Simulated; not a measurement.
# C₂H₇GeNO: a spread of methods and bases

Aim: run C₂H₇GeNO under a spread of inputs, and see what each costs and gives.

Program: an electronic-structure code, Gaussian basis. Level of theory: the settings change from run to run. These are calculated values, not measurements.

**1. The geometry**

The geometry comes from an earlier relaxation with PBE0-D4 in a triple-zeta def2 set; it is a stationary point, not always the lowest conformer.

12 atoms, charge 0, spin multiplicity 1.

Atoms are counted from 1 here; the program's logs count them from 0.

Bond lengths: C1–N2 1.260 Å, C1–H6 1.098 Å, C1–H7 1.089 Å, N2–C3 1.430 Å, C3–O4 1.405 Å, C3–Ge5 2.001 Å, C3–H8 1.099 Å, O4–H9 0.964 Å, Ge5–H10 1.537 Å, Ge5–H11 1.540 Å, Ge5–H12 1.537 Å. Angles: N2–C1–H6 123.4°, N2–C1–H7 119.2°, H6–C1–H7 117.4°, C1–N2–C3 119.6°, N2–C3–O4 110.4°, N2–C3–Ge5 108.2°, N2–C3–H8 112.9°, O4–C3–Ge5 110.3°, O4–C3–H8 106.2°, Ge5–C3–H8 108.7°, C3–O4–H9 106.5°, C3–Ge5–H10 108.2°, C3–Ge5–H11 110.1°, C3–Ge5–H12 108.8°, H10–Ge5–H11 109.9°, H10–Ge5–H12 109.9°, H11–Ge5–H12 109.9°.

**2. B97M-V/def2-TZVP**

This run has atoms shaken by 0.03 Å, relativity set to none.

The input, in.yaml:

```yaml
crystal:
  periodic: [false, false, false]
  atoms:
    - {symbol: C, position_ang: [-0.659442, 1.086296, 1.602300]}
    - {symbol: N, position_ang: [-0.975887, 0.530487, 0.577726]}
    - {symbol: C, position_ang: [0.004064, 0.472032, -0.571604]}
    - {symbol: O, position_ang: [-0.609159, 0.647462, -1.783170]}
    - {symbol: Ge, position_ang: [0.887616, -1.389283, -0.497110]}
    - {symbol: H, position_ang: [0.323213, 1.513417, 1.799213]}
    - {symbol: H, position_ang: [-1.405397, 1.083169, 2.427652]}
    - {symbol: H, position_ang: [0.755805, 1.196012, -0.457216]}
    - {symbol: H, position_ang: [-1.469447, 0.169494, -1.754076]}
    - {symbol: H, position_ang: [-0.240771, -2.391735, -0.723422]}
    - {symbol: H, position_ang: [1.615672, -1.564724, 0.939526]}
    - {symbol: H, position_ang: [1.916345, -1.411186, -1.579101]}
basis:
  gaussian: {orbitals: def2-TZVP}
hamiltonian: {xc: {name: B97M-V}, pseudopotentials: {relativity: none}}
output: {forces: true}
```

Run with:

```sh
$ dft run in.yaml --threads 4 --pin off --events-out ev --progress --plain --max-ram 10444MiB
```

The program printed, cut to the lines that bear on the results:

```text
Functional definition: B97M-V
  name "B97M-V"
  cite "Mardirossian & Head-Gordon, J. Chem. Phys. 142, 074111 (2015) doi:10.1063/1.4907719"
  cite "Becke, J. Chem. Phys. 107, 8554 (1997) doi:10.1063/1.475007"
  cite "Vydrov & Van Voorhis, J. Chem. Phys. 133, 244103 (2010) doi:10.1063/1.3521275"
  # Of w^i u^j: cxij and so on, Table III.
[...]
  gx(w, u) = cx00 + cx01*u + cx02*u^2 + (cx10 + cx11*u)*w
  gss(w, u) = css00 + css02*u^2 + css10*w + (css32*w^3 + css42*w^4)*u^2
  gos(w, u) = cos00 + cos01*u + cos03*u^3 + cos10*w + cos32*w^3*u^2
[...]
      + integral(e_c_pw_mod_opposite_spin*gos(b97_w_opposite, b97_u_opposite)) + vv10(b, c)
1332 factors; their error is unknown
[...]
mean field -62232.49858226 eV, -2287.0021401956 hartree, gradient 4.2e-5 eV, S^2 0.000000; 0 other end points of the search recorded, 0 dependent functions left out
[...]
reference -62232.49864529 eV, -2287.0021425116 hartree; 33, 33 occupied and 181, 181 virtual orbitals, 1332 factors
Total energy: -62232.49864529 eV, -2287.0021425116 hartree
Atom 0 at    -0.659442     1.086296     1.602300 Å, force     0.306793     1.239754     3.901820 eV/Å
Atom 1 at    -0.975887     0.530487     0.577726 Å, force    -0.328278    -1.710380    -5.191361 eV/Å
Atom 2 at     0.004064     0.472032    -0.571604 Å, force    -1.010413    -2.091057     2.123894 eV/Å
Atom 3 at    -0.609159     0.647462    -1.783170 Å, force    -1.430200    -0.154140    -0.611251 eV/Å
Atom 4 at     0.887616    -1.389283    -0.497110 Å, force    -0.261001     1.031491     1.535503 eV/Å
Atom 5 at     0.323213     1.513417     1.799213 Å, force     0.121996     0.292292     0.095725 eV/Å
Atom 6 at    -1.405397     1.083169     2.427652 Å, force     0.706291     0.201855    -0.378434 eV/Å
Atom 7 at     0.755805     1.196012    -0.457216 Å, force     1.001004     1.169645     0.034847 eV/Å
Atom 8 at    -1.469447     0.169494    -1.754076 Å, force     0.909318     0.461753     0.023168 eV/Å
Atom 9 at    -0.240771    -2.391735    -0.723422 Å, force    -0.019536    -0.235872     0.006094 eV/Å
Atom 10 at     1.615672    -1.564724     0.939526 Å, force    -0.526439    -0.031663    -0.942262 eV/Å
Atom 11 at     1.916345    -1.411186    -1.579101 Å, force     0.530466    -0.173679    -0.597743 eV/Å
Dipole moment:     0.038309     0.035629     0.199923 e Å
```

Wall time 5.5 s (4 threads of Intel Xeon Platinum 8488C, shared host).

Largest force 5.476 eV/Å, dipole 0.99 D.

**3. LC-wPBE/def2-TZVP**

Options: atoms shaken by 0.03 Å.

The input, in.yaml:

```yaml
crystal:
  periodic: [false, false, false]
  atoms:
    - {symbol: C, position_ang: [-0.692272, 1.088442, 1.591057]}
    - {symbol: N, position_ang: [-0.948730, 0.583984, 0.555516]}
    - {symbol: C, position_ang: [-0.021704, 0.437090, -0.556987]}
    - {symbol: O, position_ang: [-0.664352, 0.623373, -1.741682]}
    - {symbol: Ge, position_ang: [0.878257, -1.341547, -0.478391]}
    - {symbol: H, position_ang: [0.231512, 1.511236, 1.811314]}
    - {symbol: H, position_ang: [-1.379766, 1.115804, 2.448611]}
    - {symbol: H, position_ang: [0.807334, 1.207931, -0.462431]}
    - {symbol: H, position_ang: [-1.482623, 0.234617, -1.744069]}
    - {symbol: H, position_ang: [-0.188799, -2.425880, -0.714786]}
    - {symbol: H, position_ang: [1.585333, -1.524230, 0.896840]}
    - {symbol: H, position_ang: [1.960788, -1.453011, -1.586525]}
basis:
  gaussian: {orbitals: def2-TZVP}
hamiltonian: {xc: {name: LC-wPBE}}
```

The command is unchanged.

The program printed, cut to the lines that bear on the results:

```text
Functional definition: LC-wPBE
  name "LC-wPBE"
  cite "Vydrov & Scuseria, J. Chem. Phys. 125, 234109 (2006) doi:10.1063/1.2409292"
  cite "Heyd & Scuseria, J. Chem. Phys. 120, 7274 (2004) doi:10.1063/1.1668634"
  cite "Ernzerhof & Perdew, J. Chem. Phys. 109, 3313 (1998) doi:10.1063/1.476928"
  cite "Perdew, Burke & Ernzerhof, Phys. Rev. Lett. 77, 3865 (1996) doi:10.1103/PhysRevLett.77.3865"
  parent pbe
[...]
1332 factors; their error is unknown
422 factors; integrals over basis functions are off by at most 1.9e-5 eV
[...]
mean field -62232.73518449 eV, -2287.0108351672 hartree, gradient 6.5e-5 eV, S^2 0.000000; 0 other end points of the search recorded, 0 dependent functions left out
reference -62232.73518450 eV, -2287.0108351675 hartree; 33, 33 occupied and 181, 181 virtual orbitals, 1332 factors
Total energy: -62232.73518450 eV, -2287.0108351675 hartree
```

Wall time 1.8 s (4 threads of Intel Xeon Platinum 8488C, shared host).

**4. wB97X-V/def2-SVPD**

Options: finite nuclei, high accuracy.

The input, in.yaml:

```yaml
crystal:
  periodic: [false, false, false]
  atoms:
    - {symbol: C, position_ang: [-0.663233, 1.051555, 1.618396]}
    - {symbol: N, position_ang: [-0.972703, 0.515074, 0.521053]}
    - {symbol: C, position_ang: [-0.008091, 0.453229, -0.532447]}
    - {symbol: O, position_ang: [-0.628830, 0.647771, -1.778277]}
    - {symbol: Ge, position_ang: [0.873953, -1.342140, -0.469507]}
    - {symbol: H, position_ang: [0.314158, 1.512511, 1.810704]}
    - {symbol: H, position_ang: [-1.391180, 1.064040, 2.427604]}
    - {symbol: H, position_ang: [0.765882, 1.228491, -0.450552]}
    - {symbol: H, position_ang: [-1.480257, 0.198588, -1.733684]}
    - {symbol: H, position_ang: [-0.204534, -2.413802, -0.695153]}
    - {symbol: H, position_ang: [1.544015, -1.553903, 0.901215]}
    - {symbol: H, position_ang: [1.927823, -1.416615, -1.585352]}
basis:
  gaussian: {orbitals: def2-SVPD, nuclear_model: gaussian}
hamiltonian: {xc: {name: wB97X-V}}
accuracy: high
output: {forces: true}
```

Same command.

The program printed, cut to the lines that bear on the results:

```text
Functional definition: wB97X-V
  name "wB97X-V"
  cite "Mardirossian & Head-Gordon, Phys. Chem. Chem. Phys. 16, 9904 (2014) doi:10.1039/C3CP54374A"
  cite "Becke, J. Chem. Phys. 107, 8554 (1997) doi:10.1063/1.475007"
  cite "Vydrov & Van Voorhis, J. Chem. Phys. 133, 244103 (2010) doi:10.1063/1.3521275"
[...]
      + integral(e_c_pw_opposite_spin*poly(b97_u_opposite, cos0, cos1)) + vv10(b, c)
3610 factors; integrals over basis functions are off by at most 4.6e-9 eV
620 factors; integrals over basis functions are off by at most 2.0e-9 eV
[...]
mean field -62223.97526154 eV, -2286.6889139362 hartree, gradient 5.7e-8 eV, S^2 0.000000; 0 other end points of the search recorded, 0 dependent functions left out
[...]
reference -62223.97526130 eV, -2286.6889139277 hartree; 33, 33 occupied and 144, 144 virtual orbitals, 3610 factors
Total energy: -62223.97526130 eV, -2286.6889139277 hartree
[...]
Atom 2 at    -0.008091     0.453229    -0.532447 Å, force     0.338717    -0.409770    -0.101101 eV/Å
Atom 3 at    -0.628830     0.647771    -1.778277 Å, force    -0.076709     0.019649    -0.168894 eV/Å
Atom 4 at     0.873953    -1.342140    -0.469507 Å, force    -0.010961     0.018259    -0.053703 eV/Å
Atom 5 at     0.314158     1.512511     1.810704 Å, force     0.277163     0.111235     0.019363 eV/Å
Atom 6 at    -1.391180     1.064040     2.427604 Å, force    -0.204107     0.017333     0.239737 eV/Å
Atom 7 at     0.765882     1.228491    -0.450552 Å, force     0.162320     0.239800     0.041137 eV/Å
Atom 8 at    -1.480257     0.198588    -1.733684 Å, force    -0.126507    -0.011900    -0.083747 eV/Å
Atom 9 at    -0.204534    -2.413802    -0.695153 Å, force     0.016590     0.025286     0.008793 eV/Å
Atom 10 at     1.544015    -1.553903     0.901215 Å, force    -0.022669     0.025441    -0.020880 eV/Å
Atom 11 at     1.927823    -1.416615    -1.585352 Å, force    -0.019782     0.006066     0.029655 eV/Å
Dipole moment:     0.108818     0.031191     0.395546 e Å
```

Run time: 26 s. Hardware: 4 threads of Intel Xeon Platinum 8488C, shared host; peak memory 1.5 GiB.

Largest force 0.541 eV/Å, dipole 1.98 D.

**5. wPBEh/def2-mTZVPP**

Edit in.yaml of step 4 so:

```diff
@@ -16,5 +16,4 @@
 basis:
-  gaussian: {orbitals: def2-SVPD, nuclear_model: gaussian}
-hamiltonian: {xc: {name: wB97X-V}}
-accuracy: high
+  gaussian: {orbitals: def2-mTZVPP}
+hamiltonian: {xc: {name: wPBEh}}
 output: {forces: true}
```

The command is unchanged.

The program printed, cut to the lines that bear on the results:

```text
Functional definition: wPBEh
  name "wPBEh"
  cite "Heyd, Scuseria & Ernzerhof, J. Chem. Phys. 118, 8207 (2003) doi:10.1063/1.1564060"
  cite "Krukau, Vydrov, Izmaylov & Scuseria, J. Chem. Phys. 125, 224106 (2006) doi:10.1063/1.2404663"
  cite "Heyd & Scuseria, J. Chem. Phys. 120, 7274 (2004) doi:10.1063/1.1668634"
  cite "Ernzerhof & Perdew, J. Chem. Phys. 109, 3313 (1998) doi:10.1063/1.476928"
  cite "Perdew, Burke & Ernzerhof, Phys. Rev. Lett. 77, 3865 (1996) doi:10.1103/PhysRevLett.77.3865"
  parent pbe
[...]
1462 factors; integrals over basis functions are off by at most 1.3e-3 eV
103 factors; integrals over basis functions are off by at most 3.9e-7 eV
[...]
mean field -62230.59951924 eV, -2286.9323509168 hartree, gradient 2.4e-5 eV, S^2 0.000000; 0 other end points of the search recorded, 0 dependent functions left out
[...]
Atom 2 at    -0.008091     0.453229    -0.532447 Å, force     0.120825     0.020631     0.047397 eV/Å
Atom 3 at    -0.628830     0.647771    -1.778277 Å, force    -0.061253     0.026208    -0.110197 eV/Å
Atom 4 at     0.873953    -1.342140    -0.469507 Å, force     0.029832    -0.101974     0.002676 eV/Å
Atom 5 at     0.314158     1.512511     1.810704 Å, force    -0.000381    -0.002480     0.001575 eV/Å
Atom 6 at    -1.391180     1.064040     2.427604 Å, force    -0.003835     0.002379     0.002392 eV/Å
Atom 7 at     0.765882     1.228491    -0.450552 Å, force    -0.019160     0.020190    -0.000014 eV/Å
Atom 8 at    -1.480257     0.198588    -1.733684 Å, force    -0.020079    -0.001021    -0.025805 eV/Å
Atom 9 at    -0.204534    -2.413802    -0.695153 Å, force     0.040078     0.021470     0.007030 eV/Å
Atom 10 at     1.544015    -1.553903     0.901215 Å, force    -0.012905    -0.001685    -0.037485 eV/Å
Atom 11 at     1.927823    -1.416615    -1.585352 Å, force    -0.023348    -0.005559     0.029819 eV/Å
Dipole moment:     0.098947     0.030902     0.354340 e Å
```

Run time: 2.5 s. Hardware: 4 threads of Intel Xeon Platinum 8488C, shared host.

Largest force 0.131 eV/Å, dipole 1.77 D.

(Continued in part 2 of 2.)
